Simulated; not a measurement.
**AsH (singlet): PBE, BLYP, r2SCAN, B97M-V, PBE0, B3LYP, wB97M-V, B2PLYP over vertical spin and charge gaps, def2-QZVPP**

How well do these functionals follow the top wave-function level for AsH (singlet) over vertical spin and charge gaps?

Computed with an electronic-structure code, Gaussian basis. Level: def2-QZVPP, all electrons in the functionals, frozen cores in the correlation of double hybrids and RPA.

To be run: PBE, BLYP, r2SCAN, B97M-V, PBE0, B3LYP, wB97M-V, B2PLYP, at charge 0, singlet; charge 0, triplet; charge 1, doublet.

6 further runs of the same task are left out: 6 set aside as unsound or not needed.

## Step 1: The geometry

The geometry is a PBE0/def2-TZVP stationary point (not a proven minimum). No spin-orbit coupling is included. The filled d shell of As may be among the frozen orbitals whatever the setting's name suggests; the logs give the count.

2 atoms, charge 0, spin multiplicity 1.

Atoms are counted from 1 here; the program's logs count them from 0.

Bond lengths: As1–H2 1.529 Å.

No dispersion term is added; B97M-V, wB97M-V hold VV10 nonlocal correlation. B3LYP takes the VWN-RPA correlation.

The geometry shown and the zero of energy belong to the point charge 0, singlet. The yardstick, RCCSD(T), and other wave-function levels (R restricted, U unrestricted, valence and pair active spaces) come from earlier runs.

## Step 2: PBE, charge 0, singlet

File in.yaml:

```yaml
crystal:
  periodic: [false, false, false]
  atoms:
    - {symbol: As, position_ang: [0.000000, 0.000000, 0.000000]}
    - {symbol: H, position_ang: [0.000000, 0.000000, 1.529400]}
basis:
  gaussian: {orbitals: "def2-QZVPP.json"}
magnetization: {spin_polarized: true, initial_magnetization: 0}
hamiltonian: {xc: {name: PBE}}
output: {orbitals: {seedname: orbitals}}
```

Launch:

```
dft run in.yaml --threads 1 --pin off --events-out ev --progress --plain --max-ram 2393MiB
```

Log:

```text
Functional definition: PBE
  name "PBE"
  cite "Perdew, Burke & Ernzerhof, Phys. Rev. Lett. 77, 3865 (1996) doi:10.1103/PhysRevLett.77.3865"
  parent pbe
  parameter kappa = 0.804
  parameter beta = 0.06672455060314922
  exchange = pbe_x(kappa = kappa, mu = beta*pi^2/3)
  correlation = pbe_c(beta = beta)
553 factors; their error is unknown
mean field evaluation 1: about -60846.3066 eV, gradient 1.2e1 eV
mean field evaluation 2: about -60846.1409 eV, gradient 1.5e1 eV
mean field evaluation 4: about -60846.6772 eV, gradient 6.3e0 eV
mean field evaluation 8: about -60846.6447 eV, gradient 6.8e0 eV
mean field evaluation 16: about -60846.8187 eV, gradient 1.8e-5 eV
mean field evaluation 32: about -60846.8187 eV, gradient 2.2e-5 eV
mean field evaluation 64: about -60846.8187 eV, gradient 1.4e-1 eV
mean field -60847.85717624 eV, -2236.1175070680 hartree, gradient 2.5e-5 eV, S^2 1.006047; 6 other end points of the search recorded, 0 dependent functions left out
reference -60847.85720571 eV, -2236.1175081509 hartree; 17, 17 occupied and 102, 102 virtual orbitals, 553 factors
Total energy: -60847.85720571 eV, -2236.1175081509 hartree
```

It took 8 s on 1 thread of Arm Neoverse V1, shared host.

From the report: ⟨S²⟩ of the determinant 1.006 (pure singlet: 0.00). The determinant is far from a pure spin state, so its energy mixes those of several spin states (harmless only where they are near-degenerate, as at dissociation).

## Step 3: PBE, charge 0, triplet

Edit in.yaml of step 2 so:

```diff
@@ -7,3 +7,3 @@
   gaussian: {orbitals: "def2-QZVPP.json"}
-magnetization: {spin_polarized: true, initial_magnetization: 0}
+magnetization: {spin_polarized: true, initial_magnetization: 2}
 hamiltonian: {xc: {name: PBE}}
```

Launched as before.

Log:

```text
Functional definition: PBE
  name "PBE"
  cite "Perdew, Burke & Ernzerhof, Phys. Rev. Lett. 77, 3865 (1996) doi:10.1103/PhysRevLett.77.3865"
  parent pbe
  parameter kappa = 0.804
  parameter beta = 0.06672455060314922
  exchange = pbe_x(kappa = kappa, mu = beta*pi^2/3)
  correlation = pbe_c(beta = beta)
553 factors; their error is unknown
mean field evaluation 1: about -60847.7254 eV, gradient 1.1e1 eV
mean field evaluation 2: about -60847.8670 eV, gradient 1.1e1 eV
mean field evaluation 4: about -60848.1959 eV, gradient 3.6e-1 eV
mean field evaluation 8: about -60848.1926 eV, gradient 8.5e-3 eV
mean field -60848.19263356 eV, -2236.1298348971 hartree, gradient 1.2e-5 eV, S^2 2.004418; 0 other end points of the search recorded, 0 dependent functions left out
reference -60848.19266467 eV, -2236.1298360403 hartree; 18, 16 occupied and 101, 103 virtual orbitals, 553 factors
Total energy: -60848.19266467 eV, -2236.1298360403 hartree
```

Run time: 2 s. Hardware: 1 thread of Arm Neoverse V1, shared host.

From the report: ⟨S²⟩ of the determinant 2.004 (pure triplet: 2.00).

From charge 0, singlet: -7.7 kcal/mol.

## Step 4: PBE, charge 1, doublet

Edit in.yaml of step 3 so:

```diff
@@ -7,3 +7,4 @@
   gaussian: {orbitals: "def2-QZVPP.json"}
-magnetization: {spin_polarized: true, initial_magnetization: 2}
+total_charge: 1
+magnetization: {spin_polarized: true, initial_magnetization: 1}
 hamiltonian: {xc: {name: PBE}}
```

Same command.

Log:

```text
Functional definition: PBE
  name "PBE"
  cite "Perdew, Burke & Ernzerhof, Phys. Rev. Lett. 77, 3865 (1996) doi:10.1103/PhysRevLett.77.3865"
  parent pbe
  parameter kappa = 0.804
  parameter beta = 0.06672455060314922
  exchange = pbe_x(kappa = kappa, mu = beta*pi^2/3)
  correlation = pbe_c(beta = beta)
553 factors; their error is unknown
mean field evaluation 1: about -60837.7857 eV, gradient 1.1e1 eV
mean field evaluation 2: about -60838.1626 eV, gradient 8.4e0 eV
mean field evaluation 4: about -60838.4959 eV, gradient 2.4e-1 eV
mean field evaluation 8: about -60838.4921 eV, gradient 5.5e-3 eV
mean field evaluation 16: about -60838.3652 eV, gradient 5.2e0 eV
mean field -60838.49211953 eV, -2235.7733475817 hartree, gradient 5.2e-5 eV, S^2 0.752718; 4 other end points of the search recorded, 0 dependent functions left out
reference -60838.49215394 eV, -2235.7733488461 hartree; 17, 16 occupied and 102, 103 virtual orbitals, 553 factors
Total energy: -60838.49215394 eV, -2235.7733488461 hartree
```

Run time: 2.9 s. Hardware: 1 thread of Arm Neoverse V1, shared host.

From the report: ⟨S²⟩ of the determinant 0.753 (pure doublet: 0.75).

From charge 0, singlet: +216.0 kcal/mol.

## Step 5: BLYP, charge 0, singlet

File in.yaml:

```yaml
crystal:
  periodic: [false, false, false]
  atoms:
    - {symbol: As, position_ang: [0.000000, 0.000000, 0.000000]}
    - {symbol: H, position_ang: [0.000000, 0.000000, 1.529400]}
basis:
  gaussian: {orbitals: "def2-QZVPP.json"}
magnetization: {spin_polarized: true, initial_magnetization: 0}
hamiltonian: {xc: {name: BLYP}}
```

Launched as before.

Log (excerpt; [...] marks lines left out):

```text
Functional definition: BLYP
  name "BLYP"
  cite "Becke, Phys. Rev. A 38, 3098 (1988) doi:10.1103/PhysRevA.38.3098"
  cite "Lee, Yang & Parr, Phys. Rev. B 37, 785 (1988) doi:10.1103/PhysRevB.37.785"
[...]
553 factors; their error is unknown
[...]
mean field -60858.53720910 eV, -2236.5099910365 hartree, gradient 5.4e-6 eV, S^2 1.004244; 7 other end points of the search recorded, 0 dependent functions left out
reference -60858.53744347 eV, -2236.5099996493 hartree; 17, 17 occupied and 102, 102 virtual orbitals, 553 factors
Total energy: -60858.53744347 eV, -2236.5099996493 hartree
```

It took 9 s on 1 thread of Arm Neoverse V1, shared host.

From the report: ⟨S²⟩ of the determinant 1.004 (pure singlet: 0.00). The determinant is far from a pure spin state, so its energy mixes those of several spin states (harmless only where they are near-degenerate, as at dissociation).

## Step 6: BLYP, charge 0, triplet

Edit in.yaml of step 5 so:

```diff
@@ -7,3 +7,3 @@
   gaussian: {orbitals: "def2-QZVPP.json"}
-magnetization: {spin_polarized: true, initial_magnetization: 0}
+magnetization: {spin_polarized: true, initial_magnetization: 2}
 hamiltonian: {xc: {name: BLYP}}
```

The command is unchanged.

Log:

```text
Functional definition: BLYP
  name "BLYP"
  cite "Becke, Phys. Rev. A 38, 3098 (1988) doi:10.1103/PhysRevA.38.3098"
  cite "Lee, Yang & Parr, Phys. Rev. B 37, 785 (1988) doi:10.1103/PhysRevB.37.785"
  parameter beta = 0.0042
  parameter a = 0.04918
  parameter b = 0.132
  parameter c = 0.2533
  parameter d = 0.349
  exchange = b88_x(beta = beta)
  correlation = lyp_c(a = a, b = b, c = c, d = d)
553 factors; their error is unknown
mean field evaluation 1: about -60858.2648 eV, gradient 1.2e1 eV
mean field evaluation 2: about -60858.4152 eV, gradient 1.2e1 eV
mean field evaluation 4: about -60858.7893 eV, gradient 3.7e-1 eV
mean field evaluation 8: about -60858.7862 eV, gradient 1.1e-2 eV
mean field -60858.78620840 eV, -2236.5191415917 hartree, gradient 1.3e-5 eV, S^2 2.002914; 0 other end points of the search recorded, 0 dependent functions left out
reference -60858.78644278 eV, -2236.5191502051 hartree; 18, 16 occupied and 101, 103 virtual orbitals, 553 factors
Total energy: -60858.78644278 eV, -2236.5191502051 hartree
```

Wall time 1.9 s (1 thread of Arm Neoverse V1, shared host).

From the report: ⟨S²⟩ of the determinant 2.003 (pure triplet: 2.00).

From charge 0, singlet: -5.7 kcal/mol.

## Step 7: BLYP, charge 1, doublet

Edit in.yaml of step 6 so:

```diff
@@ -7,3 +7,4 @@
   gaussian: {orbitals: "def2-QZVPP.json"}
-magnetization: {spin_polarized: true, initial_magnetization: 2}
+total_charge: 1
+magnetization: {spin_polarized: true, initial_magnetization: 1}
 hamiltonian: {xc: {name: BLYP}}
```

The command is unchanged.

Log:

```text
Functional definition: BLYP
  name "BLYP"
  cite "Becke, Phys. Rev. A 38, 3098 (1988) doi:10.1103/PhysRevA.38.3098"
  cite "Lee, Yang & Parr, Phys. Rev. B 37, 785 (1988) doi:10.1103/PhysRevB.37.785"
  parameter beta = 0.0042
  parameter a = 0.04918
  parameter b = 0.132
  parameter c = 0.2533
  parameter d = 0.349
  exchange = b88_x(beta = beta)
  correlation = lyp_c(a = a, b = b, c = c, d = d)
553 factors; their error is unknown
mean field evaluation 1: about -60848.5126 eV, gradient 1.1e1 eV
mean field evaluation 2: about -60848.8211 eV, gradient 1.0e1 eV
mean field evaluation 4: about -60849.3021 eV, gradient 1.3e0 eV
mean field evaluation 8: about -60849.3064 eV, gradient 8.8e-2 eV
mean field evaluation 16: about -60849.3064 eV, gradient 2.2e-6 eV
mean field -60849.30640031 eV, -2236.1707650703 hartree, gradient 2.2e-6 eV, S^2 0.751934; 3 other end points of the search recorded, 0 dependent functions left out
reference -60849.30663887 eV, -2236.1707738371 hartree; 17, 16 occupied and 102, 103 virtual orbitals, 553 factors
Total energy: -60849.30663887 eV, -2236.1707738371 hartree
```

Run time: 2.7 s. Hardware: 1 thread of Arm Neoverse V1, shared host.

From the report: ⟨S²⟩ of the determinant 0.752 (pure doublet: 0.75).

From charge 0, singlet: +212.9 kcal/mol.

## Step 8: r2SCAN, charge 0, singlet

File in.yaml:

```yaml
crystal:
  periodic: [false, false, false]
  atoms:
    - {symbol: As, position_ang: [0.000000, 0.000000, 0.000000]}
    - {symbol: H, position_ang: [0.000000, 0.000000, 1.529400]}
basis:
  gaussian: {orbitals: "def2-QZVPP.json"}
magnetization: {spin_polarized: true, initial_magnetization: 0}
hamiltonian: {xc: {name: r2SCAN}}
```

Same command.

Log (excerpt; [...] marks lines left out):

```text
Functional definition: r2SCAN
  name "r2SCAN"
  cite "Furness, Kaplan, Ning, Perdew & Sun, J. Phys. Chem. Lett. 11, 8208 (2020) doi:10.1021/acs.jpclett.0c02405"
  cite "Furness, Kaplan, Ning, Perdew & Sun, J. Phys. Chem. Lett. 11, 9248 (2020) doi:10.1021/acs.jpclett.0c03077"
  parent r2scan
[...]
553 factors; their error is unknown
[...]
mean field -60856.81116569 eV, -2236.4465601108 hartree, gradient 5.7e-6 eV, S^2 1.013219; 4 other end points of the search recorded, 0 dependent functions left out
reference -60856.81117764 eV, -2236.4465605500 hartree; 17, 17 occupied and 102, 102 virtual orbitals, 553 factors
Total energy: -60856.81117764 eV, -2236.4465605500 hartree
```

It took 17 s on 1 thread of Arm Neoverse V1, shared host.

From the report: ⟨S²⟩ of the determinant 1.013 (pure singlet: 0.00). The determinant is far from a pure spin state, so its energy mixes those of several spin states (harmless only where they are near-degenerate, as at dissociation).

## Step 9: r2SCAN, charge 0, triplet

Edit in.yaml of step 8 so:

```diff
@@ -7,3 +7,3 @@
   gaussian: {orbitals: "def2-QZVPP.json"}
-magnetization: {spin_polarized: true, initial_magnetization: 0}
+magnetization: {spin_polarized: true, initial_magnetization: 2}
 hamiltonian: {xc: {name: r2SCAN}}
```

Launched as before.

Log:

```text
Functional definition: r2SCAN
  name "r2SCAN"
  cite "Furness, Kaplan, Ning, Perdew & Sun, J. Phys. Chem. Lett. 11, 8208 (2020) doi:10.1021/acs.jpclett.0c02405"
  cite "Furness, Kaplan, Ning, Perdew & Sun, J. Phys. Chem. Lett. 11, 9248 (2020) doi:10.1021/acs.jpclett.0c03077"
  parent r2scan
  parameter k0 = 0.174
  parameter k1 = 0.065
  parameter a1 = 4.9479
  exchange = r2scan_x(k0 = k0, k1 = k1, a1 = a1)
  correlation = r2scan_c
553 factors; their error is unknown
mean field evaluation 1: about -60856.7768 eV, gradient 8.5e0 eV
mean field evaluation 2: about -60856.9734 eV, gradient 6.7e0 eV
mean field evaluation 4: about -60857.1227 eV, gradient 4.2e-1 eV
mean field evaluation 8: about -60857.1189 eV, gradient 8.9e-3 eV
mean field -60857.11886234 eV, -2236.4578677544 hartree, gradient 2.7e-5 eV, S^2 2.008658; 0 other end points of the search recorded, 0 dependent functions left out
reference -60857.11887458 eV, -2236.4578682041 hartree; 18, 16 occupied and 101, 103 virtual orbitals, 553 factors
Total energy: -60857.11887458 eV, -2236.4578682041 hartree
```

Run time: 4.2 s. Hardware: 1 thread of Arm Neoverse V1, shared host.

From the report: ⟨S²⟩ of the determinant 2.009 (pure triplet: 2.00).

From charge 0, singlet: -7.1 kcal/mol.

## Step 10: r2SCAN, charge 1, doublet

Edit in.yaml of step 9 so:

```diff
@@ -7,3 +7,4 @@
   gaussian: {orbitals: "def2-QZVPP.json"}
-magnetization: {spin_polarized: true, initial_magnetization: 2}
+total_charge: 1
+magnetization: {spin_polarized: true, initial_magnetization: 1}
 hamiltonian: {xc: {name: r2SCAN}}
```

Same command.

Log:

```text
Functional definition: r2SCAN
  name "r2SCAN"
  cite "Furness, Kaplan, Ning, Perdew & Sun, J. Phys. Chem. Lett. 11, 8208 (2020) doi:10.1021/acs.jpclett.0c02405"
  cite "Furness, Kaplan, Ning, Perdew & Sun, J. Phys. Chem. Lett. 11, 9248 (2020) doi:10.1021/acs.jpclett.0c03077"
  parent r2scan
  parameter k0 = 0.174
  parameter k1 = 0.065
  parameter a1 = 4.9479
  exchange = r2scan_x(k0 = k0, k1 = k1, a1 = a1)
  correlation = r2scan_c
553 factors; their error is unknown
mean field evaluation 1: about -60846.6894 eV, gradient 1.0e1 eV
mean field evaluation 2: about -60847.0108 eV, gradient 8.4e0 eV
mean field evaluation 4: about -60847.2039 eV, gradient 2.5e-1 eV
mean field evaluation 8: about -60847.1992 eV, gradient 8.1e-3 eV
mean field evaluation 16: about -60847.1992 eV, gradient 3.2e-5 eV
mean field -60847.19924274 eV, -2236.0933284576 hartree, gradient 2.9e-5 eV, S^2 0.755723; 2 other end points of the search recorded, 0 dependent functions left out
reference -60847.19925547 eV, -2236.0933289254 hartree; 17, 16 occupied and 102, 103 virtual orbitals, 553 factors
Total energy: -60847.19925547 eV, -2236.0933289254 hartree
```

Run time: 7.5 s. Hardware: 1 thread of Arm Neoverse V1, shared host.

From the report: ⟨S²⟩ of the determinant 0.756 (pure doublet: 0.75).

From charge 0, singlet: +221.7 kcal/mol.

## Step 11: B97M-V, charge 0, singlet

File in.yaml:

```yaml
crystal:
  periodic: [false, false, false]
  atoms:
    - {symbol: As, position_ang: [0.000000, 0.000000, 0.000000]}
    - {symbol: H, position_ang: [0.000000, 0.000000, 1.529400]}
basis:
  gaussian: {orbitals: "def2-QZVPP.json"}
magnetization: {spin_polarized: true, initial_magnetization: 0}
hamiltonian: {xc: {name: B97M-V}}
```

Launched as before.

Log (excerpt; [...] marks lines left out):

```text
Functional definition: B97M-V
  name "B97M-V"
  cite "Mardirossian & Head-Gordon, J. Chem. Phys. 142, 074111 (2015) doi:10.1063/1.4907719"
  cite "Becke, J. Chem. Phys. 107, 8554 (1997) doi:10.1063/1.475007"
  cite "Vydrov & Van Voorhis, J. Chem. Phys. 133, 244103 (2010) doi:10.1063/1.3521275"
  # Of w^i u^j: cxij and so on, Table III.
[...]
  gx(w, u) = cx00 + cx01*u + cx02*u^2 + (cx10 + cx11*u)*w
  gss(w, u) = css00 + css02*u^2 + css10*w + (css32*w^3 + css42*w^4)*u^2
  gos(w, u) = cos00 + cos01*u + cos03*u^3 + cos10*w + cos32*w^3*u^2
[...]
      + integral(e_c_pw_mod_opposite_spin*gos(b97_w_opposite, b97_u_opposite)) + vv10(b, c)
553 factors; their error is unknown
[...]
mean field -60845.66199379 eV, -2236.0368356006 hartree, gradient 1.2e-5 eV, S^2 1.008437; 6 other end points of the search recorded, 0 dependent functions left out
reference -60845.66203612 eV, -2236.0368371562 hartree; 17, 17 occupied and 102, 102 virtual orbitals, 553 factors
Total energy: -60845.66203612 eV, -2236.0368371562 hartree
```

Run time: 29 s. Hardware: 1 thread of Arm Neoverse V1, shared host.

From the report: ⟨S²⟩ of the determinant 1.008 (pure singlet: 0.00). The determinant is far from a pure spin state, so its energy mixes those of several spin states (harmless only where they are near-degenerate, as at dissociation).

## Step 12: B97M-V, charge 0, triplet

Edit in.yaml of step 11 so:

```diff
@@ -7,3 +7,3 @@
   gaussian: {orbitals: "def2-QZVPP.json"}
-magnetization: {spin_polarized: true, initial_magnetization: 0}
+magnetization: {spin_polarized: true, initial_magnetization: 2}
 hamiltonian: {xc: {name: B97M-V}}
```

Launched as before.

Log (excerpt; [...] marks lines left out):

```text
Functional definition: B97M-V
  name "B97M-V"
  cite "Mardirossian & Head-Gordon, J. Chem. Phys. 142, 074111 (2015) doi:10.1063/1.4907719"
  cite "Becke, J. Chem. Phys. 107, 8554 (1997) doi:10.1063/1.475007"
  cite "Vydrov & Van Voorhis, J. Chem. Phys. 133, 244103 (2010) doi:10.1063/1.3521275"
  # Of w^i u^j: cxij and so on, Table III.
[...]
  gx(w, u) = cx00 + cx01*u + cx02*u^2 + (cx10 + cx11*u)*w
  gss(w, u) = css00 + css02*u^2 + css10*w + (css32*w^3 + css42*w^4)*u^2
  gos(w, u) = cos00 + cos01*u + cos03*u^3 + cos10*w + cos32*w^3*u^2
[...]
      + integral(e_c_pw_mod_opposite_spin*gos(b97_w_opposite, b97_u_opposite)) + vv10(b, c)
553 factors; their error is unknown
[...]
mean field -60846.01026006 eV, -2236.0496341503 hartree, gradient 3.8e-5 eV, S^2 2.006506; 0 other end points of the search recorded, 0 dependent functions left out
reference -60846.01030455 eV, -2236.0496357853 hartree; 18, 16 occupied and 101, 103 virtual orbitals, 553 factors
Total energy: -60846.01030455 eV, -2236.0496357853 hartree
```

Wall time 7 s (1 thread of Arm Neoverse V1, shared host).

From the report: ⟨S²⟩ of the determinant 2.007 (pure triplet: 2.00).

From charge 0, singlet: -8.0 kcal/mol.

## Step 13: B97M-V, charge 1, doublet

Edit in.yaml of step 12 so:

```diff
@@ -7,3 +7,4 @@
   gaussian: {orbitals: "def2-QZVPP.json"}
-magnetization: {spin_polarized: true, initial_magnetization: 2}
+total_charge: 1
+magnetization: {spin_polarized: true, initial_magnetization: 1}
 hamiltonian: {xc: {name: B97M-V}}
```

Same command.

Log (excerpt; [...] marks lines left out):

```text
Functional definition: B97M-V
  name "B97M-V"
  cite "Mardirossian & Head-Gordon, J. Chem. Phys. 142, 074111 (2015) doi:10.1063/1.4907719"
  cite "Becke, J. Chem. Phys. 107, 8554 (1997) doi:10.1063/1.475007"
  cite "Vydrov & Van Voorhis, J. Chem. Phys. 133, 244103 (2010) doi:10.1063/1.3521275"
  # Of w^i u^j: cxij and so on, Table III.
[...]
  gx(w, u) = cx00 + cx01*u + cx02*u^2 + (cx10 + cx11*u)*w
  gss(w, u) = css00 + css02*u^2 + css10*w + (css32*w^3 + css42*w^4)*u^2
  gos(w, u) = cos00 + cos01*u + cos03*u^3 + cos10*w + cos32*w^3*u^2
[...]
      + integral(e_c_pw_mod_opposite_spin*gos(b97_w_opposite, b97_u_opposite)) + vv10(b, c)
553 factors; their error is unknown
[...]
mean field -60836.33586656 eV, -2235.6941067465 hartree, gradient 3.2e-5 eV, S^2 0.753807; 3 other end points of the search recorded, 0 dependent functions left out
reference -60836.33591571 eV, -2235.6941085528 hartree; 17, 16 occupied and 102, 103 virtual orbitals, 553 factors
Total energy: -60836.33591571 eV, -2235.6941085528 hartree
```

Wall time 11 s (1 thread of Arm Neoverse V1, shared host).

From the report: ⟨S²⟩ of the determinant 0.754 (pure doublet: 0.75).

From charge 0, singlet: +215.1 kcal/mol.

## Step 14: PBE0, charge 0, singlet

File in.yaml:

```yaml
crystal:
  periodic: [false, false, false]
  atoms:
    - {symbol: As, position_ang: [0.000000, 0.000000, 0.000000]}
    - {symbol: H, position_ang: [0.000000, 0.000000, 1.529400]}
basis:
  gaussian: {orbitals: "def2-QZVPP.json"}
magnetization: {spin_polarized: true, initial_magnetization: 0}
hamiltonian: {xc: {name: PBE0}}
output: {orbitals: {seedname: orbitals}}
```

Launched as before.

Log:

```text
Functional definition: PBE0
  name "PBE0"
  cite "Adamo & Barone, J. Chem. Phys. 110, 6158 (1999) doi:10.1063/1.478522"
  cite "Perdew, Burke & Ernzerhof, Phys. Rev. Lett. 77, 3865 (1996) doi:10.1103/PhysRevLett.77.3865"
  parent pbe
  parameter a = 0.25
  parameter kappa = 0.804
  parameter beta = 0.06672455060314922
  exchange = (1 - a)*pbe_x(kappa = kappa, mu = beta*pi^2/3) + a*exact_x
  correlation = pbe_c(beta = beta)
622 factors; their error is unknown
mean field evaluation 1: about -60848.1826 eV, gradient 7.8e0 eV
mean field evaluation 2: about -60848.3244 eV, gradient 5.1e0 eV
mean field evaluation 4: about -60848.3834 eV, gradient 2.4e-1 eV
mean field evaluation 8: about -60848.5229 eV, gradient 3.0e-3 eV
mean field evaluation 16: about -60849.6121 eV, gradient 4.6e-1 eV
mean field evaluation 32: about -60849.4221 eV, gradient 5.3e0 eV
mean field -60849.61983862 eV, -2236.1822837156 hartree, gradient 1.8e-5 eV, S^2 1.009464; 4 other end points of the search recorded, 0 dependent functions left out
reference -60849.61986043 eV, -2236.1822845170 hartree; 17, 17 occupied and 102, 102 virtual orbitals, 622 factors
Total energy: -60849.61986043 eV, -2236.1822845170 hartree
```

Wall time 9 s (1 thread of Arm Neoverse V1, shared host).

From the report: ⟨S²⟩ of the determinant 1.009 (pure singlet: 0.00). The determinant is far from a pure spin state, so its energy mixes those of several spin states (harmless only where they are near-degenerate, as at dissociation).

[end of part 1 of 2]
